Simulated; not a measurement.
# BGeH4 (doublet): one geometry, many settings at distance Ge1–B2 = 3.691 Å

Aim: run BGeH4 (doublet) at one geometry under a spread of methods and options, and see what each costs and gives.

Method: the settings change from run to run; program: unnamed code, Gaussian basis.

19 further runs of the same task are left out: 1 for a mislabelled method, 15 that didn't finish, 3 set aside as unsound or not needed.

### Step 1. The system

The geometry derives from a PBE0/def2-TZVP stationary point (not a proven minimum). One bond is set to the value named and the two fragments are kept rigid. No spin-orbit coupling is included. The filled d shell of Ge may be among the frozen orbitals whatever the setting's name suggests; the logs give the count.

6 atoms, charge 0, spin multiplicity 2.

Atoms are counted from 1 here; the program's logs count them from 0.

Bond lengths: Ge1–H3 1.536 Å, Ge1–H4 1.536 Å, B2–H5 1.193 Å, B2–H6 1.193 Å. Angles: H3–Ge1–H4 109.7°, H5–B2–H6 121.9°.

Geometry (Å):

```xyz
6

Ge    0.0000    0.0000    0.5341
B     0.0000    0.0000   -3.1569
H     0.0000    1.2553    1.4188
H     0.0000   -1.2553    1.4188
H     0.0000    1.0424   -3.7363
H     0.0000   -1.0424   -3.7363
```

### Step 2. MP2 on ROHF/cc-pVDZ

in.yaml reads:

```yaml
crystal:
  periodic: [false, false, false]
  atoms:
    - {symbol: Ge, position_ang: [0.000000, 0.000000, 0.534147]}
    - {symbol: B, position_ang: [0.000000, 0.000000, -3.156853]}
    - {symbol: H, position_ang: [0.000000, 1.255258, 1.418794]}
    - {symbol: H, position_ang: [0.000000, -1.255258, 1.418794]}
    - {symbol: H, position_ang: [0.000000, 1.042369, -3.736262]}
    - {symbol: H, position_ang: [0.000000, -1.042369, -3.736262]}
basis:
  gaussian: {orbitals: cc-pVDZ}
magnetization: {spin_polarized: false, initial_magnetization: 1}
correlation: {method: mp2, electrons: valence}
output: {forces: true}
```

On the command line:

```
$ dft run in.yaml --threads 1 --pin off --events-out ev --progress --plain --max-ram 2393MiB
```

Standard output, cut to the lines that bear on the results:

```text
Functional definition: HF
  name "HF"
  cite "Fock, Z. Phys. 61, 126 (1930) doi:10.1007/BF01340294"
  parent pbe
[...]
632 factors; integrals over basis functions are off by at most 1.2e-3 eV
[...]
mean field -57203.22080216 eV, -2102.1795907437 hartree, gradient 2.5e-6 eV, S^2 0.750000; 7 other end points of the search recorded, 0 dependent functions left out
[...]
unrestricted determinant -57203.46175984 eV, -2102.1884457752 hartree, S^2 1.2893
10 core orbitals not correlated: weight in the atoms' cores, before any rotation towards them, 1.000 or more for the frozen orbitals, at most 0.000 for the correlated occupied ones
reference -57203.22080216 eV, -2102.1795907437 hartree; 11, 10 occupied and 40, 41 virtual orbitals, 632 factors
second order -4.62580545 eV of doubles, -0.02555654 eV of singles
[...]
Total energy: -57207.87216415 eV, -2102.3505251441 hartree
Atom 0 at     0.000000     0.000000     0.534147 Å, force    -0.000000    -0.000000    -2.047346 eV/Å
Atom 1 at     0.000000     0.000000    -3.156853 Å, force    -0.000000    -0.000000    -0.185805 eV/Å
Atom 2 at     0.000000     1.255258     1.418794 Å, force    -0.000000     0.123506     1.128643 eV/Å
Atom 3 at     0.000000    -1.255258     1.418794 Å, force     0.000000    -0.123506     1.128643 eV/Å
Atom 4 at     0.000000     1.042369    -3.736262 Å, force     0.000000     0.402704    -0.012067 eV/Å
Atom 5 at     0.000000    -1.042369    -3.736262 Å, force     0.000000    -0.402704    -0.012067 eV/Å
Dipole moment:     0.000000     0.000000     0.097398 e Å
```

Run time: 5 s. Hardware: 1 thread of Arm Neoverse V1, shared host.

### Step 3. CISD/cc-pVDZ

Edit in.yaml of step 2 so:

```diff
@@ -12,3 +12,4 @@
 magnetization: {spin_polarized: false, initial_magnetization: 1}
-correlation: {method: mp2, electrons: valence}
+correlation: {active_space: {ras: {orbitals: [5, 1, 40], electrons: 11, max_holes: 2, max_particles: 2}, fixed_orbitals: true}}
+scf: {lower_state_search: off}
 output: {forces: true}
```

The command is unchanged.

Standard output, cut to the lines that bear on the results:

```text
Functional definition: HF
  name "HF"
  cite "Fock, Z. Phys. 61, 126 (1930) doi:10.1007/BF01340294"
  parent pbe
[...]
632 factors; integrals over basis functions are off by at most 1.2e-3 eV
[...]
mean field -57203.22080216 eV, -2102.1795907437 hartree, gradient 2.5e-6 eV, S^2 0.750000; 0 other end points of the search recorded, 0 dependent functions left out
reference -57203.22080216 eV, -2102.1795907437 hartree; 21, 20 occupied and 40, 41 virtual orbitals, 632 factors
state -57208.19684957 eV, -2102.3624571132 hartree
[...]
Total energy: -57208.19684957 eV, -2102.3624571132 hartree
Atom 0 at     0.000000     0.000000     0.534147 Å, force    -0.000000    -0.000000    -2.191276 eV/Å
Atom 1 at     0.000000     0.000000    -3.156853 Å, force     0.000000     0.000000    -0.176815 eV/Å
Atom 2 at     0.000000     1.255258     1.418794 Å, force    -0.000000     0.241660     1.209528 eV/Å
Atom 3 at     0.000000    -1.255258     1.418794 Å, force     0.000000    -0.241660     1.209528 eV/Å
Atom 4 at     0.000000     1.042369    -3.736262 Å, force     0.000000     0.428302    -0.025482 eV/Å
Atom 5 at     0.000000    -1.042369    -3.736262 Å, force    -0.000000    -0.428302    -0.025482 eV/Å
Dipole moment:     0.000000     0.000000     0.083277 e Å
Checks for a lower state left out: starts, cluster_reference, orbital_swaps, neighbouring_geometries, increment
```

Wall time 5.5 s (1 thread of Arm Neoverse V1, shared host).

From the report: 30,388 determinants.

### Step 4. MP2 on UHF/cc-pVDZ

Edit in.yaml of step 3 so:

```diff
@@ -11,5 +11,4 @@
   gaussian: {orbitals: cc-pVDZ}
-magnetization: {spin_polarized: false, initial_magnetization: 1}
-correlation: {active_space: {ras: {orbitals: [5, 1, 40], electrons: 11, max_holes: 2, max_particles: 2}, fixed_orbitals: true}}
-scf: {lower_state_search: off}
+magnetization: {spin_polarized: true, initial_magnetization: 1}
+correlation: {method: mp2, electrons: outside_noble_gas}
 output: {forces: true}
```

Launched as before.

Standard output, cut to the lines that bear on the results:

```text
Functional definition: HF
  name "HF"
  cite "Fock, Z. Phys. 61, 126 (1930) doi:10.1007/BF01340294"
  parent pbe
[...]
632 factors; integrals over basis functions are off by at most 1.2e-3 eV
[...]
mean field -57203.46175986 eV, -2102.1884457757 hartree, gradient 3.0e-6 eV, S^2 1.289275; 12 other end points of the search recorded, 0 dependent functions left out
15 core orbitals not correlated: weight in the atoms' cores, before any rotation towards them, 0.999 or more for the frozen orbitals, at most 0.000 for the correlated occupied ones
reference -57203.46175986 eV, -2102.1884457757 hartree; 6, 5 occupied and 40, 41 virtual orbitals, 632 factors
second order -3.85343789 eV of doubles, -0.00000000 eV of singles
[...]
WARN: the results are in doubt because the forces break the atoms' symmetry
Total energy: -57207.31519774 eV, -2102.3300570061 hartree
Atom 0 at     0.000000     0.000000     0.534147 Å, force     0.376265    -0.000000    -1.699325 eV/Å
Atom 1 at     0.000000     0.000000    -3.156853 Å, force    -0.204235     0.000000    -0.187636 eV/Å
Atom 2 at     0.000000     1.255258     1.418794 Å, force    -0.144370     0.209115     0.926801 eV/Å
Atom 3 at     0.000000    -1.255258     1.418794 Å, force    -0.144370    -0.209115     0.926801 eV/Å
Atom 4 at     0.000000     1.042369    -3.736262 Å, force     0.058355     0.402809     0.016679 eV/Å
Atom 5 at     0.000000    -1.042369    -3.736262 Å, force     0.058355    -0.402809     0.016679 eV/Å
Dipole moment:    -0.009273     0.000000     0.029756 e Å
In doubt: the forces break the atoms' symmetry
```

It took 5.5 s on 1 thread of Arm Neoverse V1, shared host.

From the report: ⟨S²⟩ of the determinant 1.289 (pure doublet: 0.75). The determinant is far from a pure spin state, so its energy mixes those of several spin states (harmless only where they are near-degenerate, as at dissociation). Mind the lines of doubt at the end of the log.

### Step 5. CISD/STO-3G

Edit in.yaml of step 4 so:

```diff
@@ -10,5 +10,6 @@
 basis:
-  gaussian: {orbitals: cc-pVDZ}
-magnetization: {spin_polarized: true, initial_magnetization: 1}
-correlation: {method: mp2, electrons: outside_noble_gas}
-output: {forces: true}
+  gaussian: {orbitals: STO-3G}
+magnetization: {spin_polarized: false, initial_magnetization: 1}
+hamiltonian: {pseudopotentials: {relativity: scalar}}
+correlation: {active_space: {ras: {orbitals: [20, 1, 6], electrons: 41, max_holes: 2, max_particles: 2}, fixed_orbitals: true}}
+scf: {lower_state_search: light}
```

Same command.

Standard output:

```text
Functional definition: HF
  name "HF"
  cite "Fock, Z. Phys. 61, 126 (1930) doi:10.1007/BF01340294"
  parent pbe
  exchange = exact_x
  correlation = 0
288 factors; integrals over basis functions are off by at most 2.7e-5 eV
mean field evaluation 1: about -57007.7308 eV, gradient 9.6e0 eV
mean field evaluation 2: about -57007.7361 eV, gradient 9.6e0 eV
mean field evaluation 4: about -57008.8352 eV, gradient 7.9e-1 eV
mean field evaluation 8: about -57008.8461 eV, gradient 4.8e-5 eV
mean field -57008.84610620 eV, -2095.0364524191 hartree, gradient 1.2e-6 eV, S^2 0.750000; 0 other end points of the search recorded, 0 dependent functions left out
reference -57008.84610620 eV, -2095.0364524191 hartree; 21, 20 occupied and 6, 7 virtual orbitals, 288 factors
state -57011.13439689 eV, -2095.1205455510 hartree
Total energy: -57011.13439689 eV, -2095.1205455510 hartree
Relativity: scalar
```

Run time: 1.4 s. Hardware: 1 thread of Arm Neoverse V1, shared host.

From the report: 9,869 determinants.

### Step 6. CISD/cc-pVDZ

Edit in.yaml of step 5 so:

```diff
@@ -10,6 +10,6 @@
 basis:
-  gaussian: {orbitals: STO-3G}
+  gaussian: {orbitals: cc-pVDZ}
 magnetization: {spin_polarized: false, initial_magnetization: 1}
 hamiltonian: {pseudopotentials: {relativity: scalar}}
-correlation: {active_space: {ras: {orbitals: [20, 1, 6], electrons: 41, max_holes: 2, max_particles: 2}, fixed_orbitals: true}}
-scf: {lower_state_search: light}
+correlation: {active_space: {ras: {orbitals: [10, 1, 40], electrons: 21, max_holes: 2, max_particles: 2}, fixed_orbitals: true}}
+accuracy: high
```

Launched as before.

Standard output:

```text
Functional definition: HF
  name "HF"
  cite "Fock, Z. Phys. 61, 126 (1930) doi:10.1007/BF01340294"
  parent pbe
  exchange = exact_x
  correlation = 0
1283 factors; integrals over basis functions are off by at most 4.5e-9 eV
mean field evaluation 1: about -57667.7866 eV, gradient 1.1e1 eV
mean field evaluation 2: about -57667.8111 eV, gradient 1.1e1 eV
mean field evaluation 4: about -57669.1553 eV, gradient 1.1e0 eV
mean field evaluation 8: about -57669.1666 eV, gradient 2.6e-1 eV
mean field evaluation 16: about -57669.1675 eV, gradient 1.4e-8 eV
mean field evaluation 32: about -57667.4653 eV, gradient 7.7e-1 eV
mean field evaluation 64: about -57664.4014 eV, gradient 7.6e-1 eV
mean field -57669.16747213 eV, -2119.3028150352 hartree, gradient 1.4e-8 eV, S^2 0.750000; 8 other end points of the search recorded, 0 dependent functions left out
reference -57669.16747213 eV, -2119.3028150352 hartree; 21, 20 occupied and 40, 41 virtual orbitals, 1283 factors
state -57674.56579572 eV, -2119.5011997678 hartree
Total energy: -57674.56579572 eV, -2119.5011997678 hartree
Relativity: scalar
```

It took 29 s on 1 thread of Arm Neoverse V1, shared host.

From the report: 108,458 determinants.

### Step 7. CCSD on ROHF/6-31G

Edit in.yaml of step 6 so:

```diff
@@ -10,6 +10,6 @@
 basis:
-  gaussian: {orbitals: cc-pVDZ}
+  gaussian: {orbitals: 6-31G}
 magnetization: {spin_polarized: false, initial_magnetization: 1}
 hamiltonian: {pseudopotentials: {relativity: scalar}}
-correlation: {active_space: {ras: {orbitals: [10, 1, 40], electrons: 21, max_holes: 2, max_particles: 2}, fixed_orbitals: true}}
-accuracy: high
+correlation: {method: ccsd, electrons: valence, diis_vectors: 12}
+scf: {omitted_lower_state_checks: [cluster_reference]}
```

Launched as before.

Standard output, cut to the lines that bear on the results:

```text
Functional definition: HF
  name "HF"
  cite "Fock, Z. Phys. 61, 126 (1930) doi:10.1007/BF01340294"
  parent pbe
[...]
507 factors; integrals over basis functions are off by at most 4.6e-4 eV
[...]
mean field -57667.15628693 eV, -2119.2289053421 hartree, gradient 1.8e-6 eV, S^2 0.750000; 12 other end points of the search recorded, 0 dependent functions left out
10 core orbitals not correlated: weight in the atoms' cores, before any rotation towards them, 1.000 or more for the frozen orbitals, at most 0.000 for the correlated occupied ones
reference -57667.15628693 eV, -2119.2289053421 hartree; 11, 10 occupied and 25, 26 virtual orbitals, 507 factors
second order -6.60459584 eV of doubles, -0.00958662 eV of singles
cycle   1  -6.76792573 eV  change   -1.5e-1 eV  update   7.3e-2
[...]
cycle  10  -7.16250785 eV  change    1.8e-5 eV  update   2.6e-5
Total energy: -57674.31879477 eV, -2119.4921226505 hartree
Relativity: scalar
Checks for a lower state left out: cluster_reference
```

Run time: 3.3 s. Hardware: 1 thread of Arm Neoverse V1, shared host.

From the report: correlation -7.1625 eV; T1 0.009; largest double amplitude 0.09.

### Step 8. BCCD(T) on UHF/cc-pVDZ

Edit in.yaml of step 7 so:

```diff
@@ -10,6 +10,5 @@
 basis:
-  gaussian: {orbitals: 6-31G}
-magnetization: {spin_polarized: false, initial_magnetization: 1}
-hamiltonian: {pseudopotentials: {relativity: scalar}}
-correlation: {method: ccsd, electrons: valence, diis_vectors: 12}
-scf: {omitted_lower_state_checks: [cluster_reference]}
+  gaussian: {orbitals: cc-pVDZ}
+magnetization: {spin_polarized: true, initial_magnetization: 1}
+correlation: {method: bccd_t, electrons: outside_noble_gas}
+scf: {lower_state_search: off}
```

Same command.

Standard output, cut to the lines that bear on the results:

```text
Functional definition: HF
  name "HF"
  cite "Fock, Z. Phys. 61, 126 (1930) doi:10.1007/BF01340294"
  parent pbe
[...]
632 factors; integrals over basis functions are off by at most 1.2e-3 eV
[...]
mean field -57203.26003896 eV, -2102.1810326694 hartree, gradient 4.6e-6 eV, S^2 0.754079; 0 other end points of the search recorded, 0 dependent functions left out
15 core orbitals not correlated: weight in the atoms' cores, before any rotation towards them, 0.999 or more for the frozen orbitals, at most 0.000 for the correlated occupied ones
reference -57203.26003896 eV, -2102.1810326694 hartree; 6, 5 occupied and 40, 41 virtual orbitals, 632 factors
second order -4.12401047 eV of doubles, -0.00000000 eV of singles
cycle   1  -5.01651955 eV  change   -8.9e-1 eV  update   7.4e-2
[...]
cycle  11  -5.38204670 eV  change    2.7e-6 eV  update   1.3e-5
perturbative correction -0.09619171 eV, -0.0035349801 hartree
Total energy: -57208.73827736 eV, -2102.3823542176 hartree
Checks for a lower state left out: stability, starts, cluster_reference, orbital_swaps, neighbouring_geometries, increment
```

It took 2.6 s on 1 thread of Arm Neoverse V1, shared host.

From the report: ⟨S²⟩ of the determinant 0.754 (pure doublet: 0.75); correlation -5.4782 eV; largest double amplitude 0.10.

### Step 9. MP2 on UHF/cc-pVDZ

Edit in.yaml of step 8 so:

```diff
@@ -12,3 +12,3 @@
 magnetization: {spin_polarized: true, initial_magnetization: 1}
-correlation: {method: bccd_t, electrons: outside_noble_gas}
-scf: {lower_state_search: off}
+correlation: {method: mp2, electrons: outside_noble_gas}
+accuracy: high
```

Launched as before.

Standard output, cut to the lines that bear on the results:

```text
Functional definition: HF
  name "HF"
  cite "Fock, Z. Phys. 61, 126 (1930) doi:10.1007/BF01340294"
  parent pbe
[...]
1280 factors; integrals over basis functions are off by at most 4.5e-9 eV
[...]
mean field -57203.46183305 eV, -2102.1884484656 hartree, gradient 3.2e-8 eV, S^2 1.289279; 12 other end points of the search recorded, 0 dependent functions left out
15 core orbitals not correlated: weight in the atoms' cores, before any rotation towards them, 0.999 or more for the frozen orbitals, at most 0.000 for the correlated occupied ones
reference -57203.46183305 eV, -2102.1884484656 hartree; 6, 5 occupied and 40, 41 virtual orbitals, 1280 factors
second order -3.85346968 eV of doubles, -0.00000000 eV of singles
Total energy: -57207.31530273 eV, -2102.3300608644 hartree
```

Wall time 6.5 s (1 thread of Arm Neoverse V1, shared host).

From the report: ⟨S²⟩ of the determinant 1.289 (pure doublet: 0.75). The determinant is far from a pure spin state, so its energy mixes those of several spin states (harmless only where they are near-degenerate, as at dissociation).

### Step 10. CCSD on ROHF/STO-3G

Edit in.yaml of step 9 so:

```diff
@@ -10,5 +10,5 @@
 basis:
-  gaussian: {orbitals: cc-pVDZ}
-magnetization: {spin_polarized: true, initial_magnetization: 1}
-correlation: {method: mp2, electrons: outside_noble_gas}
-accuracy: high
+  gaussian: {orbitals: STO-3G}
+magnetization: {spin_polarized: false, initial_magnetization: 1}
+correlation: {method: ccsd, electrons: outside_noble_gas}
+output: {forces: true}
```

Launched as before.

Standard output, cut to the lines that bear on the results:

```text
Functional definition: HF
  name "HF"
  cite "Fock, Z. Phys. 61, 126 (1930) doi:10.1007/BF01340294"
  parent pbe
[...]
287 factors; integrals over basis functions are off by at most 2.7e-5 eV
[...]
mean field -56551.37495217 eV, -2078.2246975936 hartree, gradient 1.5e-6 eV, S^2 0.750000; 2 other end points of the search recorded, 0 dependent functions left out
[...]
determinant -56551.37495217 eV, -2078.2246975936 hartree, with singles and doubles -56553.73083891 eV, -2078.3112748343 hartree
determinant -56549.53913094 eV, -2078.1572324079 hartree, with singles and doubles -56552.14929119 eV, -2078.2531540276 hartree
15 core orbitals not correlated, not the lowest: weight in the atoms' cores, before any rotation towards them, 0.753 or more for the frozen orbitals, at most 0.461 for the correlated occupied ones
reference -56551.37495217 eV, -2078.2246975936 hartree; 6, 5 occupied and 6, 7 virtual orbitals, 287 factors
second order -1.49110286 eV of doubles, -0.00423893 eV of singles
cycle   1  -2.35604214 eV  change   -1.6e-4 eV  update   2.4e-4
[...]
cycle  11  -2.35618529 eV  change   -2.4e-6 eV  update   5.8e-7
[...]
Total energy: -56553.73113746 eV, -2078.3112858060 hartree
Atom 0 at     0.000000     0.000000     0.534147 Å, force    -0.000000     0.000000    -1.085438 eV/Å
Atom 1 at     0.000000     0.000000    -3.156853 Å, force     0.000000    -0.000000    -0.282746 eV/Å
Atom 2 at     0.000000     1.255258     1.418794 Å, force     0.000000    -1.203129     0.584616 eV/Å
Atom 3 at     0.000000    -1.255258     1.418794 Å, force     0.000000     1.203129     0.584616 eV/Å
Atom 4 at     0.000000     1.042369    -3.736262 Å, force     0.000000    -0.187025     0.099476 eV/Å
Atom 5 at     0.000000    -1.042369    -3.736262 Å, force    -0.000000     0.187025     0.099476 eV/Å
Dipole moment:    -0.000000     0.000000     0.291804 e Å
```

Wall time 0.96 s (1 thread of Arm Neoverse V1, shared host).

From the report: correlation -2.3562 eV; T1 0.008; largest double amplitude 0.14.

### Step 11. The runs in one table

Where basis and cores are those of an earlier UCCSDT(Q)/cc-pVDZ run (-57208.7642 eV), and the state is the same kind, the miss against it is given. † marks a result that the program doubts.

```csv
level,correlated,functions,energy (eV),from UCCSDT(Q) (meV),time
MP2 on ROHF/cc-pVDZ,valence,61,-57207.8722,,5 s
CISD/cc-pVDZ,outside noble gas,61,-57208.1968,567.4,5.5 s
MP2 on UHF/cc-pVDZ †,outside noble gas,61,-57207.3152,1449.0,5.5 s
CISD/STO-3G (relativity set),all,27,-57011.1344,,1.4 s
CISD/cc-pVDZ (relativity set),valence,61,-57674.5658,,29 s
CCSD on ROHF/6-31G (relativity set),valence,46,-57674.3188,,3.3 s
BCCD(T) on UHF/cc-pVDZ,outside noble gas,61,-57208.7383,25.9,2.6 s
MP2 on UHF/cc-pVDZ,outside noble gas,61,-57207.3153,1448.9,6.5 s
CCSD on ROHF/STO-3G,outside noble gas,27,-56553.7311,,0.96 s
```

### Step 12. Results

```
quantity                                value
    runs                                    9
quickest          CCSD on ROHF/STO-3G, 0.96 s
 slowest  CISD/cc-pVDZ (relativity set), 29 s
```

In words: Total energies in different bases, with other cores or another treatment of relativity can't be set against each other. CISD/cc-pVDZ (relativity set) took 30 times as long as CCSD on ROHF/STO-3G; the jobs differ in more than the method. Among the correlated runs with a miss given, it spans +26 to +1449 meV.
